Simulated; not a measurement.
# SnO2: a line through an energy map

One line of a two-coordinate grid on SnO₂ (I4/m, No. 87; 12 atoms in the cell): lattice constant a (and b) is varied, at lattice constant c = 2.793 Å.

Method: DFT LDA, scalar-relativistic, plane waves, PAW.

1 further run of the same task is left out (set aside as unsound or not needed).

### 1 The structure to begin with

It takes space group I4/m (No. 87, tetragonal). Conventional cell: a = 10.577 Å, b = 10.577 Å, c = 3.174 Å, α = 90.00°, β = 90.00°, γ = 90.00°. Around Sn (site symmetry m) lie 6 O at 2.03 to 2.09 Å. O (site symmetry m) has 3 Sn at 2.03 to 2.07 Å as nearest neighbours. Around O (site symmetry m) lie 3 Sn at 2.06 to 2.09 Å.

As a file:

```xyz
12
Lattice="-5.2884 5.2884 1.5870 5.2884 -5.2884 1.5870 5.2884 5.2884 -1.5870" Properties=species:S:1:pos:R:3 pbc="T T T"
Sn    1.7534    3.6938    0.0000
Sn   -1.5946    3.5350    1.5870
Sn    6.8830    1.7534    0.0000
Sn    3.5350    1.5946    1.5870
O     4.8540    1.6903    0.0000
O     1.6903    5.7228    0.0000
O     3.5982   -0.4344    1.5870
O     0.4344    3.5982    1.5870
O     3.0729    3.6367    1.5870
O     3.6367   -3.0729    1.5870
O     2.2155    1.6517    0.0000
O     1.6517    8.3614    0.0000
```

It goes back to an entry of the Materials Project, which need not be the stable form.

This cell was relaxed beforehand with the same method: volume 14.79 Å³/atom, gap on the mesh 2.07 eV.

### 2 Plan of the line

The energy is mapped over the lattice constants a and c of the conventional cell.

The axes are (1) lattice constant a (and b): 5 values from 9.84 to 11.32 Å; (2) lattice constant c: 5 values from 2.793 to 3.555 Å.

Nothing else is relaxed (fractional coordinates fixed). Energies count from the relaxed crystal. Points are written as (first, second).

### 3 The run at (9.84 Å, 2.793 Å)

The input, input.yaml:

```yaml
crystal:
  lattice:
    - [-4.91825, 4.91825, 1.39655]
    - [4.91825, -4.91825, 1.39655]
    - [4.91825, 4.91825, -1.39655]
  atoms:
    - { symbol: Sn, position: [0.3492364739, 0.1657776777, 0.5150141516] }
    - { symbol: Sn, position: [0.8342223223, 0.3492364739, 0.1834587963] }
    - { symbol: Sn, position: [0.1657776777, 0.6507635261, 0.8165412037] }
    - { symbol: Sn, position: [0.6507635261, 0.8342223223, 0.4849858484] }
    - { symbol: O, position: [0.1598071627, 0.4589293127, 0.6187364754] }
    - { symbol: O, position: [0.5410706873, 0.1598071627, 0.70087785] }
    - { symbol: O, position: [0.4589293127, 0.8401928373, 0.29912215] }
    - { symbol: O, position: [0.8401928373, 0.5410706873, 0.3812635246] }
    - { symbol: O, position: [0.8438354672, 0.7905350342, 0.6343705014] }
    - { symbol: O, position: [0.2094649658, 0.8438354672, 0.053300433] }
    - { symbol: O, position: [0.1561645328, 0.2094649658, 0.3656294986] }
    - { symbol: O, position: [0.7905350342, 0.1561645328, 0.946699567] }
basis:
  ecutwfc: 520.0
kpoints:
  mp_grid: { grid: [10, 10, 10] }
hamiltonian:
  xc: lda
  pseudopotentials: { kind: paw, paw: { folder: soft_1 } }
scf:
  occupations: { method: gaussian, width: 0.05 }
output:
  forces: true
  stress: true
  eigenvalues: true
```

Run with:

```console
$ dft run input.yaml --threads 4 --pin off --max-ram 8192MiB --backend cpu --events-out ev --progress --plain --runs-dir out
```

What it wrote, shortened:

```text
Warning: <dir> the record states the generating functional pbe (its physics header spells it `PBE`), which answers neither for hamiltonian.xc's functional nor for the lda family's — results may be inconsistent (PPs are generated against a specific XC)
[...]
Warning: RAYON_NUM_THREADS=4 ignored (pool sized by the plan → 4); use --threads N
[...]
Pseudopotentials: kind: paw
Pseudopotential: Sn, paw, valence charge 14, recommended cutoff 420 eV (normal), <dir>
Pseudopotential: O, paw, valence charge 6, recommended cutoff 420 eV (normal), <dir>
Functional definition: SPW92
[...]
Crystal: 12 atoms, lattice volume = 135.126 Å³
Basis set: ecut = 520 eV, 3593 PW (Γ), FFT grids on a1+a2, a2, a3
Bands: 64, of which v1, the nominal top of the filled ones, is band 52 counted from 1 (51 counted from 0)
Symmetry: 8 space group operations
Space group: I4/m (ITA 87), of the structure as read, at distance tolerance 5.1e-5 Å
k-points: 144 of 1000
[...]
SCF iter   1: F=—  HF=-27954.235053 eV  |F-HF|=—  |Δ(HF+E_count)|=         —  Δρ=1.04e-1  dr2=1.25e1  ethr=3.10e-3  ⟨swp⟩=7.9  Hψ=45846  notcnv=0  defer=130
[...]
SCF iter  10: F=-27950.153330 eV  HF=-27950.153330 eV  |F-HF|=7.19e-9  |Δ(HF+E_count)|=   4.19e-7  Δρ=2.99e-6  dr2=1.21e-8  ethr=9.62e-11  ⟨swp⟩=15.1  Hψ=49550  notcnv=0
[...]
SCF converged after 10 iterations
Free energy (F): -27950.153330 eV
[...]
E sigma→0 (E₀):  -27950.153330 eV
Fermi energy:    11.657085 eV
[...]
--- Forces (eV/Å), atoms counted from 1 ---
  atom   1  Sn    -0.72032944     0.49096927     0.00000000
  atom   2  Sn     0.49096927     0.72032944     0.00000000
  atom   3  Sn    -0.49096927    -0.72032944     0.00000000
  atom   4  Sn     0.72032944    -0.49096927     0.00000000
  atom   5  O      2.17205728     0.34370083    -0.00000000
  atom   6  O      0.34370083    -2.17205728     0.00000000
  atom   7  O     -0.34370083     2.17205728     0.00000000
  atom   8  O     -2.17205728    -0.34370083     0.00000000
[...]
--- Stress (GPa, compression-positive) ---
       72.809156       0.000000       0.000000
       -0.000000      72.809156       0.000000
        0.000000       0.000000     119.267736
  P = ⅓ Tr σ = 88.2953 GPa (882.953 kbar)
--- Band table (eV; the first three rows and the last of 144) ---
[...]
```

Run time: 19 s. Hardware: 4 threads of AMD EPYC 7R43 (Zen 3), shared host; peak memory 1.4 GiB.

That is 805 meV/atom from the zero.

### 4 Grid point (10.21 Å, 2.793 Å)

input.yaml: that of step 3 with these lines changed.

```diff
@@ -2,5 +2,5 @@
   lattice:
-    - [-4.91825, 4.91825, 1.39655]
-    - [4.91825, -4.91825, 1.39655]
-    - [4.91825, 4.91825, -1.39655]
+    - [-5.1033, 5.1033, 1.39655]
+    - [5.1033, -5.1033, 1.39655]
+    - [5.1033, 5.1033, -1.39655]
   atoms:
```

Run with:

```console
$ dft run input.yaml --threads 4 --pin off --max-ram 8192MiB --backend cpu --events-out ev --progress --plain --runs-dir out
```

What it wrote, shortened:

```text
Warning: <dir> the record states the generating functional pbe (its physics header spells it `PBE`), which answers neither for hamiltonian.xc's functional nor for the lda family's — results may be inconsistent (PPs are generated against a specific XC)
[...]
Warning: RAYON_NUM_THREADS=4 ignored (pool sized by the plan → 4); use --threads N
[...]
[... 4 set-up lines as earlier in the session ...]
[...]
Crystal: 12 atoms, lattice volume = 145.485 Å³
Basis set: ecut = 520 eV, 3933 PW (Γ), FFT grids on a1+a2, a2, a3
Bands: 64, of which v1, the nominal top of the filled ones, is band 52 counted from 1 (51 counted from 0)
[... 1 set-up line as earlier in the session ...]
Space group: I4/m (ITA 87), of the structure as read, at distance tolerance 5.3e-5 Å
k-points: 144 of 1000
[...]
SCF iter   1: F=—  HF=-27957.038520 eV  |F-HF|=—  |Δ(HF+E_count)|=         —  Δρ=8.90e-2  dr2=9.98e0  ethr=3.10e-3  ⟨swp⟩=8.0  Hψ=44973  notcnv=0  defer=153
[...]
SCF iter  10: F=-27953.844239 eV  HF=-27953.844239 eV  |F-HF|=1.18e-8  |Δ(HF+E_count)|=   5.46e-7  Δρ=2.95e-6  dr2=1.32e-8  ethr=9.62e-11  ⟨swp⟩=15.3  Hψ=48940  notcnv=0
[...]
SCF converged after 10 iterations
Free energy (F): -27953.844239 eV
[...]
E sigma→0 (E₀):  -27953.844239 eV
Fermi energy:    10.132153 eV
[...]
--- Forces (eV/Å), atoms counted from 1 ---
  atom   1  Sn    -0.39827614     0.53990460     0.00000000
  atom   2  Sn     0.53990460     0.39827614     0.00000000
  atom   3  Sn    -0.53990460    -0.39827614    -0.00000000
  atom   4  Sn     0.39827614    -0.53990460    -0.00000000
  atom   5  O      2.17222407     0.27284348    -0.00000000
  atom   6  O      0.27284348    -2.17222407     0.00000000
  atom   7  O     -0.27284348     2.17222407     0.00000000
  atom   8  O     -2.17222407    -0.27284348     0.00000000
[...]
--- Stress (GPa, compression-positive) ---
       43.106520       0.000000       0.000000
       -0.000000      43.106520       0.000000
        0.000000       0.000000      89.639594
  P = ⅓ Tr σ = 58.6175 GPa (586.175 kbar)
--- Band table (eV; the first three rows and the last of 144) ---
[...]
```

It took 20 s on 4 threads of AMD EPYC 7R43 (Zen 3), shared host; peak memory 1.4 GiB.

On the map this point reads 498 meV/atom.

### 5 Point (10.58 Å, 2.793 Å)

input.yaml: that of step 4 with these lines changed.

```diff
@@ -2,5 +2,5 @@
   lattice:
-    - [-5.1033, 5.1033, 1.39655]
-    - [5.1033, -5.1033, 1.39655]
-    - [5.1033, 5.1033, -1.39655]
+    - [-5.2884188674, 5.2884188674, 1.39655]
+    - [5.2884188674, -5.2884188674, 1.39655]
+    - [5.2884188674, 5.2884188674, -1.39655]
   atoms:
```

Run with:

```console
$ dft run input.yaml --threads 4 --pin off --max-ram 8192MiB --backend cpu --events-out ev --progress --plain --runs-dir out
```

What it wrote, shortened:

```text
Warning: <dir> the record states the generating functional pbe (its physics header spells it `PBE`), which answers neither for hamiltonian.xc's functional nor for the lda family's — results may be inconsistent (PPs are generated against a specific XC)
[...]
Warning: RAYON_NUM_THREADS=4 ignored (pool sized by the plan → 4); use --threads N
[...]
[... 4 set-up lines as earlier in the session ...]
[...]
Crystal: 12 atoms, lattice volume = 156.231 Å³
Basis set: ecut = 520 eV, 4173 PW (Γ), FFT grids on a1+a2, a2, a3
Bands: 64, of which v1, the nominal top of the filled ones, is band 52 counted from 1 (51 counted from 0)
[... 1 set-up line as earlier in the session ...]
Space group: I4/m (ITA 87), of the structure as read, at distance tolerance 5.4e-5 Å
k-points: 144 of 1000
[...]
SCF iter   1: F=—  HF=-27958.478307 eV  |F-HF|=—  |Δ(HF+E_count)|=         —  Δρ=7.68e-2  dr2=8.00e0  ethr=3.10e-3  ⟨swp⟩=7.8  Hψ=42886  notcnv=0  defer=124
[...]
SCF iter  10: F=-27955.968353 eV  HF=-27955.968353 eV  |F-HF|=8.27e-9  |Δ(HF+E_count)|=   7.25e-7  Δρ=3.35e-6  dr2=1.85e-8  ethr=9.62e-11  ⟨swp⟩=16.0  Hψ=49209  notcnv=0
[...]
SCF converged after 10 iterations
Free energy (F): -27955.968353 eV
[...]
E sigma→0 (E₀):  -27955.968353 eV
Fermi energy:    8.744087 eV
[...]
--- Forces (eV/Å), atoms counted from 1 ---
  atom   1  Sn    -0.19320761     0.51698345    -0.00000000
  atom   2  Sn     0.51698345     0.19320761     0.00000000
  atom   3  Sn    -0.51698345    -0.19320761     0.00000000
  atom   4  Sn     0.19320761    -0.51698345    -0.00000000
  atom   5  O      1.83412932     0.20260623     0.00000000
  atom   6  O      0.20260623    -1.83412932     0.00000000
  atom   7  O     -0.20260623     1.83412932     0.00000000
  atom   8  O     -1.83412932    -0.20260623     0.00000000
[...]
--- Stress (GPa, compression-positive) ---
       21.516179       0.000000       0.000000
       -0.000000      21.516179      -0.000000
        0.000000       0.000000      67.270955
  P = ⅓ Tr σ = 36.7678 GPa (367.678 kbar)
--- Band table (eV; the first three rows and the last of 144) ---
[...]
```

Run time: 21 s. Hardware: 4 threads of AMD EPYC 7R43 (Zen 3), shared host; peak memory 1.5 GiB.

That is 321 meV/atom from the zero.

### 6 Grid point (10.95 Å, 2.793 Å)

input.yaml: that of step 5 with these lines changed.

```diff
@@ -2,5 +2,5 @@
   lattice:
-    - [-5.2884188674, 5.2884188674, 1.39655]
-    - [5.2884188674, -5.2884188674, 1.39655]
-    - [5.2884188674, 5.2884188674, -1.39655]
+    - [-5.4735, 5.4735, 1.39655]
+    - [5.4735, -5.4735, 1.39655]
+    - [5.4735, 5.4735, -1.39655]
   atoms:
```

Run with:

```console
$ dft run input.yaml --threads 4 --pin off --max-ram 8192MiB --backend cpu --events-out ev --progress --plain --runs-dir out
```

What it wrote, shortened:

```text
Warning: <dir> the record states the generating functional pbe (its physics header spells it `PBE`), which answers neither for hamiltonian.xc's functional nor for the lda family's — results may be inconsistent (PPs are generated against a specific XC)
[...]
Warning: RAYON_NUM_THREADS=4 ignored (pool sized by the plan → 4); use --threads N
[...]
[... 4 set-up lines as earlier in the session ...]
[...]
Crystal: 12 atoms, lattice volume = 167.358 Å³
Basis set: ecut = 520 eV, 4501 PW (Γ), FFT grids on a1+a2, a2, a3
Bands: 64, of which v1, the nominal top of the filled ones, is band 52 counted from 1 (51 counted from 0)
[... 1 set-up line as earlier in the session ...]
Space group: I4/m (ITA 87), of the structure as read, at distance tolerance 5.5e-5 Å
k-points: 144 of 1000
[...]
SCF iter   1: F=—  HF=-27958.882778 eV  |F-HF|=—  |Δ(HF+E_count)|=         —  Δρ=6.71e-2  dr2=6.43e0  ethr=3.10e-3  ⟨swp⟩=6.9  Hψ=41111  notcnv=0  defer=103
[...]
SCF iter  10: F=-27956.888499 eV  HF=-27956.888499 eV  |F-HF|=5.13e-8  |Δ(HF+E_count)|=   8.40e-7  Δρ=2.34e-6  dr2=1.26e-8  ethr=9.62e-11  ⟨swp⟩=16.2  Hψ=49141  notcnv=0
[...]
SCF converged after 10 iterations
Free energy (F): -27956.888499 eV
[...]
E sigma→0 (E₀):  -27956.888499 eV
Fermi energy:    7.492359 eV
[...]
--- Forces (eV/Å), atoms counted from 1 ---
  atom   1  Sn    -0.07411414     0.44722292    -0.00000000
  atom   2  Sn     0.44722292     0.07411414    -0.00000000
  atom   3  Sn    -0.44722292    -0.07411414    -0.00000000
  atom   4  Sn     0.07411414    -0.44722292     0.00000000
  atom   5  O      1.28847494     0.13521771    -0.00000000
  atom   6  O      0.13521771    -1.28847494    -0.00000000
  atom   7  O     -0.13521771     1.28847494     0.00000000
  atom   8  O     -1.28847494    -0.13521771    -0.00000000
[...]
--- Stress (GPa, compression-positive) ---
        5.927057      -0.000000       0.000000
        0.000000       5.927057      -0.000000
        0.000000      -0.000000      50.468796
  P = ⅓ Tr σ = 20.7743 GPa (207.743 kbar)
--- Band table (eV; the first three rows and the last of 144) ---
[...]
```

Wall time 22 s (4 threads of AMD EPYC 7R43 (Zen 3), shared host); peak memory 1.6 GiB.

Energy on the map's scale: 244 meV/atom.

[end of part 1 of 2]
